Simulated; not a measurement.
# AlSiMo6: exchanged sites, part 3 of 4

This session takes AlSiMo6 and sets out to exchange atoms between two sublattices and find what the disorder costs.

DFT r2SCAN, scalar-relativistic, plane waves, PAW. Earlier steps stand in the parts before.

## 8. The log goes on: 2 Al and 2 Mo atoms exchanged at random in the cell repeated 2 times

Output, continued:

```text
SCF iter   1: F=-61971.012992 eV  HF=-61971.011472 eV  |F-HF|=1.52e-3  |Δ(HF+E_count)|=         —  Δρ=3.23e-4  dr2=4.33e-4  dr2_τ=3.31e-3  ethr=2.42e-7  ⟨swp⟩=2.0  Hψ=1947  notcnv=0
preconditioner: auto → Resta (q_TF=auto, 2.600 Å⁻¹)  ε∞=21.1  [insulator: Δε(μ)=0.113 eV  Ē_g=4.925 eV  σ=0.100 eV  W_gap=0.52  n_scr=64 (ndim 8)  ℏωp=22.1 eV  f_vac=0.000  D(μ)=10.01/eV (n_scr^D=64)  ε∞_Penn≈21.1]
SCF iter   2: F=-61971.013335 eV  HF=-61971.013371 eV  |F-HF|=3.60e-5  |Δ(HF+E_count)|=   1.90e-3  Δρ=2.10e-4  dr2=9.93e-5  dr2_τ=1.54e-5  ethr=2.38e-7  ⟨swp⟩=2.0  Hψ=816  notcnv=0
SCF iter   3: F=-61971.013128 eV  HF=-61971.013151 eV  |F-HF|=2.34e-5  |Δ(HF+E_count)|=   2.20e-4  Δρ=1.22e-4  dr2=4.71e-5  dr2_τ=4.03e-6  ethr=5.45e-8  ⟨swp⟩=2.0  Hψ=520  notcnv=0
SCF iter   4: F=-61971.013150 eV  HF=-61971.013154 eV  |F-HF|=4.30e-6  |Δ(HF+E_count)|=   2.94e-6  Δρ=3.22e-5  dr2=5.16e-6  dr2_τ=8.55e-7  ethr=2.59e-8  ⟨swp⟩=2.0  Hψ=610  notcnv=0
SCF iter   5: F=-61971.013153 eV  HF=-61971.013154 eV  |F-HF|=8.22e-7  |Δ(HF+E_count)|=   2.40e-7  Δρ=1.51e-5  dr2=1.02e-6  dr2_τ=1.35e-7  ethr=2.84e-9  ⟨swp⟩=2.0  Hψ=559  notcnv=0
SCF iter   6: F=-61971.013154 eV  HF=-61971.013154 eV  |F-HF|=1.38e-8  |Δ(HF+E_count)|=   6.82e-8  Δρ=7.03e-6  dr2=8.43e-8  dr2_τ=9.79e-9  ethr=5.82e-11  ⟨swp⟩=3.0  Hψ=1454  notcnv=0
SCF 6 converged in 6 iterations: F = -61971.013154 eV  dr2 = 8.43e-8
relax step   6: F+E_penalty+E_count = -61971.01315362 eV  Δ(F+E_penalty+E_count) = -5.030e-4 eV  max|allowed force component| = 2.258e-2 eV/Å  Δτ_max = 0.0031 Å  P = +0.002 GPa  Ω = 243.264 Å³  energy of the carried Pulay correction = -2.301e-3 eV  (6 SCF iters, dr2 threshold 1.06e-7 eV, accepted)
Initial wavefunctions: pseudopotential atomic-orbital guess (no wavefunctions were taken with the density)
iter 1 solved again at ethr=1.93e-7 eV; its pass at ethr=3.10e-3 eV (dr2=3.51e-4 eV) is discarded
SCF iter   1: F=-61971.015624 eV  HF=-61971.015467 eV  |F-HF|=1.56e-4  |Δ(HF+E_count)|=         —  Δρ=1.54e-4  dr2=2.32e-6  dr2_τ=1.40e-5  ethr=1.93e-7  ⟨swp⟩=3.0  Hψ=2667  notcnv=0
SCF iter   2: F=-61971.015349 eV  HF=-61971.015308 eV  |F-HF|=4.13e-5  |Δ(HF+E_count)|=   1.60e-4  Δρ=7.88e-5  dr2=6.23e-7  dr2_τ=3.82e-6  ethr=1.27e-9  ⟨swp⟩=2.0  Hψ=756  notcnv=0
SCF iter   3: F=-61971.015349 eV  HF=-61971.015349 eV  |F-HF|=9.36e-8  |Δ(HF+E_count)|=   4.14e-5  Δρ=5.55e-6  dr2=1.32e-7  dr2_τ=1.84e-8  ethr=3.42e-10  ⟨swp⟩=2.0  Hψ=750  notcnv=0
SCF iter   4: F=-61971.015349 eV  HF=-61971.015349 eV  |F-HF|=1.96e-10  |Δ(HF+E_count)|=   5.89e-9  Δρ=2.54e-6  dr2=1.00e-8  dr2_τ=1.74e-9  ethr=7.23e-11  ⟨swp⟩=2.0  Hψ=512  notcnv=0
SCF iter   5: F=-61971.015349 eV  HF=-61971.015349 eV  |F-HF|=1.30e-9  |Δ(HF+E_count)|=   4.32e-9  Δρ=7.54e-7  dr2=2.12e-9  dr2_τ=3.80e-10  ethr=3.16e-12  ⟨swp⟩=5.0  Hψ=1538  notcnv=0
SCF 7 converged in 5 iterations: F = -61971.015349 eV  dr2 = 2.12e-9
relax step   7: F+E_penalty+E_count = -61971.01534897 eV  Δ(F+E_penalty+E_count) = -2.195e-3 eV  max|allowed force component| = 2.263e-2 eV/Å  Δτ_max = 0.0000 Å  P = +0.006 GPa  Ω = 243.264 Å³  stress off target by 5.66e-2 GPa  SCF on the basis re-selected at this cell (its energy is not comparable with the rows above)  (5 SCF iters)
basis re-selected at this cell: Δ(F+E_penalty+E_count) = -2.195e-3 eV, ΔP = +0.004 GPa vs the last step (what re-selecting the basis moved, of the pressure what is left beyond the Pulay correction that the steps carried, after the strain that the cell walked since its last selection, with what the two solves' SCF thresholds leave and, on support functions, any second-order correction that the steps lacked; it is no measure of the basis error at this ecutwfc). This SCF's stress stands 5.66e-2 GPa from its target on what of the cell is left free (relax.cell.stress_tol is 3.00e-1 GPa) and its largest allowed force component is 2.26e-2 eV/Å (relax.f_tol is 4.00e-2 eV/Å): within both
SCF converged after 5 iterations
Free energy (F): -61971.015349 eV
Harris-Foulkes:  -61971.015349 eV  (|F-HF|=1.30e-9)
Internal energy: -61970.965318 eV  (E = F + TS)
E sigma→0 (E₀):  -61970.990334 eV
Entropy (-TS):   -0.050031 eV (-3.127 meV/atom)
Fermi energy:    18.415493 eV
--- Per-component energies (eV) ---
  E_band       = -1041.923278
  E_kinetic    = 5426.696611
  E_local      = -12265.882650  (includes V_loc(G=0)·N_el)
  E_nonlocal   = 1780.350841
  E_hartree    = 4401.458407
  E_xc         = -2324.434994
  E_vxc        = -3247.293636  (∫ρ·V_xc dr)
  E_paw        = -40594.861515  (= ΣΔE_a)
  E_vpaw       = -1750.197011  (= ΣTr[D̂ρ^β])
  E_aug_tail   = 0.000039  (compensation charges beyond the density's cutoff)
  E_vtau       = 211.486655  (kinetic-family band-sum trace: ∫τ·v_τ [+ j·A + Jᵃ·Aᵃ] dr)
  E_ewald      = -18391.364531
  E_core_change = -2.927526  (= ΣΔE_core)
  E_smearing   = -0.050031  (= −TS)
  E_closure    = -0.000000  (closes the sum)
  Σ components = -61971.015349   (vs F -61971.015349, Δ=0.00e0)
--- Forces (eV/Å), atoms counted from 1 ---
  atom   1  Mo    -0.00721281     0.00759156     0.00100994
  atom   2  Mo    -0.00670796     0.01248145     0.00195498
  atom   3  Si    -0.00962629    -0.00022102     0.00389754
  atom   4  Si    -0.00135948     0.01313898     0.01429089
  atom   5  Al    -0.00337131    -0.00663748     0.00047685
  atom   6  Mo    -0.00763825    -0.00129407    -0.00107459
  atom   7  Mo     0.00120694    -0.00053668    -0.00954948
  atom   8  Mo     0.00365136    -0.00718669    -0.00689691
  atom   9  Al    -0.01106350     0.01025834    -0.00879411
  atom  10  Mo     0.01065282     0.00573513     0.00690030
  atom  11  Mo     0.01070413    -0.00163348    -0.02262708
  atom  12  Mo     0.00087270    -0.00046783     0.01313163
  atom  13  Mo     0.01229686     0.00020805     0.00102061
  atom  14  Mo     0.00012552    -0.00303961     0.00383411
  atom  15  Mo    -0.00213620    -0.01916418     0.00002922
  atom  16  Mo     0.00960368    -0.00923190     0.00239657
  max |Σ_I F_I| component: 1.78e-6 eV/Å
--- Stress (GPa, compression-positive) ---
       -0.005738       0.021071      -0.010440
        0.021071       0.038465       0.031375
       -0.010440       0.031375      -0.015583
  P = ⅓ Tr σ = 0.0057 GPa (0.057 kbar)
--- Band table (eV) ---
  k-point 0: bands = ["-44.6251", "-44.5133", "-44.5019", "-44.4808", "-44.3473", "-44.3040", "-44.2569", "-44.2463", "-44.2056", "-44.1619", "-44.1032", "-44.0715", "-19.0360", "-18.7492", "-18.6199", "-18.5038", "-18.2406", "-18.1963", "-18.1543", "-18.0442", "-17.9988", "-17.9597", "-17.9258", "-17.8579", "-17.8400", "-17.8072", "-17.7583", "-17.7263", "-17.6946", "-17.6559", "-17.6321", "-17.6056", "-17.5876", "-17.5710", "-17.5501", "-17.5352", "-17.5095", "-17.4946", "-17.4101", "-17.3154", "-17.2648", "-17.2416", "-17.2099", "-17.1804", "-17.1567", "-16.9684", "-16.9243", "-16.8266", "8.1104", "9.2700", "11.4622", "11.9118", "12.7403", "12.9654", "13.3975", "13.4547", "13.5891", "13.7560", "13.7865", "14.0813", "14.3134", "14.4255", "14.4815", "14.7151", "14.7876", "14.8796", "15.0469", "15.0861", "15.2618", "15.3085", "15.4242", "15.5139", "15.5919", "15.7580", "15.8724", "16.0054", "16.1254", "16.2543", "16.2902", "16.4742", "16.6339", "16.7603", "16.9635", "17.0252", "17.2261", "17.3631", "17.5341", "17.6476", "17.9878", "18.1696", "18.4349", "18.5838", "18.7676", "18.8936", "19.1316", "19.3602", "19.4139", "19.6917", "19.8993", "20.0745", "20.1826", "20.3528", "20.5016", "20.6383", "20.6793", "20.8033", "20.8633", "20.9867", "21.0844", "21.3107"]
  k-point 1: bands = ["-44.6032", "-44.5473", "-44.4900", "-44.4790", "-44.3502", "-44.3153", "-44.2516", "-44.2478", "-44.2030", "-44.1629", "-44.0963", "-44.0711", "-19.0655", "-18.7683", "-18.6415", "-18.4455", "-18.2125", "-18.1405", "-18.1268", "-18.0484", "-18.0248", "-17.9621", "-17.9422", "-17.8552", "-17.8252", "-17.8118", "-17.7683", "-17.7323", "-17.7104", "-17.6698", "-17.6355", "-17.6081", "-17.5941", "-17.5650", "-17.5493", "-17.5151", "-17.5053", "-17.4718", "-17.4443", "-17.3564", "-17.3228", "-17.2673", "-17.1914", "-17.1516", "-17.0967", "-16.9697", "-16.9268", "-16.8318", "8.5987", "8.9679", "11.0603", "11.6783", "12.5205", "13.0330", "13.3209", "13.4433", "13.5883", "13.6916", "13.9715", "14.1214", "14.2972", "14.4536", "14.5034", "14.6795", "14.8140", "14.8903", "14.9455", "15.0766", "15.1661", "15.3019", "15.4254", "15.6247", "15.7268", "15.9556", "16.0336", "16.0865", "16.2087", "16.4633", "16.5393", "16.6313", "16.6591", "16.8034", "16.8491", "17.0324", "17.1997", "17.5182", "17.6734", "17.8673", "18.0009", "18.0926", "18.2398", "18.5384", "18.6895", "18.8033", "18.9164", "19.2676", "19.5062", "19.6565", "19.8807", "19.9275", "20.0893", "20.2144", "20.3945", "20.5545", "20.6641", "20.8104", "20.8910", "21.0853", "21.1750", "21.2416"]
  k-point 2: bands = ["-44.6147", "-44.5229", "-44.5007", "-44.4803", "-44.3488", "-44.3088", "-44.2616", "-44.2496", "-44.2044", "-44.1594", "-44.0949", "-44.0717", "-19.0367", "-18.7714", "-18.6590", "-18.4913", "-18.2739", "-18.1159", "-18.0902", "-18.0182", "-17.9729", "-17.9525", "-17.9397", "-17.8894", "-17.8235", "-17.8079", "-17.7626", "-17.7500", "-17.7080", "-17.6741", "-17.6376", "-17.6206", "-17.5977", "-17.5754", "-17.5406", "-17.5345", "-17.5142", "-17.4745", "-17.4289", "-17.3537", "-17.2843", "-17.2588", "-17.1810", "-17.1550", "-17.1161", "-16.9843", "-16.9344", "-16.8250", "8.5752", "8.9784", "11.1767", "11.7282", "12.4149", "12.9586", "13.1840", "13.4239", "13.7543", "13.8022", "13.9724", "14.0598", "14.1958", "14.3962", "14.4478", "14.6516", "14.7049", "14.7896", "15.0323", "15.1420", "15.2340", "15.3889", "15.5279", "15.5916", "15.8175", "15.9409", "16.0114", "16.1120", "16.2988", "16.3584", "16.4704", "16.6066", "16.7385", "16.8161", "16.9472", "17.1264", "17.2402", "17.5117", "17.5906", "17.7292", "18.0033", "18.1551", "18.3219", "18.4374", "18.7469", "18.9081", "19.0802", "19.2036", "19.3540", "19.5309", "19.6043", "19.8629", "20.0012", "20.2131", "20.3742", "20.5682", "20.6465", "20.8124", "20.8871", "21.0872", "21.1042", "21.2931"]
  k-point 3: bands = ["-44.6084", "-44.5257", "-44.5070", "-44.4803", "-44.3531", "-44.3044", "-44.2603", "-44.2480", "-44.2027", "-44.1604", "-44.0952", "-44.0724", "-19.0591", "-18.7532", "-18.6616", "-18.4616", "-18.2001", "-18.1798", "-18.1144", "-18.0460", "-17.9991", "-17.9620", "-17.9283", "-17.8795", "-17.8536", "-17.7787", "-17.7584", "-17.7293", "-17.7165", "-17.6636", "-17.6330", "-17.6118", "-17.6015", "-17.5714", "-17.5330", "-17.5112", "-17.5070", "-17.4810", "-17.4282", "-17.3655", "-17.3289", "-17.2680", "-17.1786", "-17.1333", "-17.1168", "-16.9884", "-16.9208", "-16.8307", "8.5707", "8.9877", "10.9720", "11.7592", "12.7632", "12.9970", "13.1209", "13.4516", "13.6136", "13.7656", "13.9746", "14.0999", "14.2266", "14.3245", "14.5051", "14.6826", "14.7733", "14.9147", "14.9905", "15.0417", "15.2401", "15.3977", "15.4665", "15.6160", "15.7715", "15.8547", "15.9245", "16.1819", "16.2934", "16.4356", "16.4970", "16.6434", "16.7625", "16.8457", "16.9511", "17.1709", "17.2829", "17.4293", "17.6681", "17.8222", "17.8708", "17.9927", "18.1895", "18.4580", "18.5920", "18.8812", "19.1366", "19.2436", "19.3736", "19.5278", "19.8067", "19.9167", "20.0906", "20.2280", "20.3222", "20.4894", "20.5677", "20.6885", "20.8761", "20.9401", "21.1169", "21.2478"]
--- Relaxed structure (6 steps of the walk, 6 accepted, 1 SCFs on fresh bases) ---
  F+E_penalty+E_count = -61971.01534897 eV   max|allowed force component| = 2.263e-2 eV/Å   (the final SCF, on the basis selected at the relaxed cell)
  cell:  # Å, volume = 243.2640 Å³
    - [-4.943646576552849, 4.928048977370923, -0.0011662048061342814]
    - [-0.019730628261367542, 4.90948455391569, -4.980591524717947]
    - [-4.959109339704545, -0.014296558345561856, -5.014618711324876]
  atoms:
    - { symbol: Mo, position: [0.7532331031850708, 0.759056171643529, 0.7389969213233534] }
    - { symbol: Mo, position: [0.24925140338683088, 0.24651364988968347, 0.25381101672378004] }
    - { symbol: Si, position: [0.49701234525908233, 0.49867478397592935, 0.5020168677586153] }
    - { symbol: Si, position: [1.0074864862249826, 1.0010672800214064, -0.015800623305655903] }
    - { symbol: Al, position: [0.6216397760044524, 0.8769254773626048, 0.37482003429575744] }
    - { symbol: Mo, position: [0.11995873172063709, 0.37315902125796285, 0.8785438327846347] }
    - { symbol: Mo, position: [0.3722969804587072, 0.8704427462613062, 0.13190340754580088] }
    - { symbol: Mo, position: [0.8656153887353173, 0.37883715775008475, 0.625856559253978] }
    - { symbol: Al, position: [0.8719981720642147, 0.13573476700648374, 0.3754095825401973] }
    - { symbol: Mo, position: [0.3747802900165418, 0.6259428425387776, 0.8753377763546777] }
    - { symbol: Mo, position: [0.37613747538078124, 0.1322083834384361, 0.6283865744779056] }
    - { symbol: Mo, position: [0.8690486907977364, 0.6191519990203027, 0.13287115808102068] }
    - { symbol: Mo, position: [0.627027976013799, 0.12411128555805512, 0.8809472385106549] }
    - { symbol: Mo, position: [0.12488390961249063, 0.6300915927819901, 0.3679455447562213] }
    - { symbol: Mo, position: [0.1282258613114322, 0.8703954307257264, 0.626680916488545] }
    - { symbol: Mo, position: [0.6220669472279245, 0.38009301876771884, 0.1218753342105153] }
```

Wall time 1.8 min (4 threads of Intel Xeon Platinum 8259CL at 2.50GHz (Skylake/Cascade Lake), shared host); peak memory 1.5 GiB.

The steps of the relaxation:

| step | energy from step 1 (eV/cell) | largest force component (eV/Å) | pressure (GPa) | volume (Å³) |
| --- | --- | --- | --- | --- |
| 1 | 0.0000 | 1.0614 | 5.73 | 237.47 |
| 2 | -0.1359 | 0.8018 | -5.96 | 249.95 |
| 3 | -0.3877 | 0.2810 | -1.03 | 244.18 |
| 4 | -0.3893 | 0.3327 | 0.63 | 242.72 |
| 5 | -0.4014 | 0.0412 | 0.08 | 243.17 |
| 6 | -0.4019 | 0.0226 | 0.00 | 243.26 |
| 7 | -0.4041 | 0.0226 | 0.01 | 243.26 |

Step 1 is the start. Step 7 repeats the geometry before on a plane-wave basis chosen anew for that cell, so the energy can jump there without any move; the table keeps such jumps.

| input's cell | before | after | change |
| --- | --- | --- | --- |
| a (Å) | 6.951 | 6.980 | +0.4 % |
| b (Å) | 6.951 | 6.994 | +0.6 % |
| c (Å) | 6.951 | 7.053 | +1.5 % |
| α (°) | 60.00 | 59.54 | -0.46° |
| β (°) | 60.00 | 60.22 | +0.22° |
| γ (°) | 60.00 | 60.15 | +0.15° |
| volume (Å³/atom) | 14.84 | 15.20 | +2.4 % |

Largest move: Si4, 0.11 Å, apart from the change of the cell.

(Part 3 of 4 ends here.)
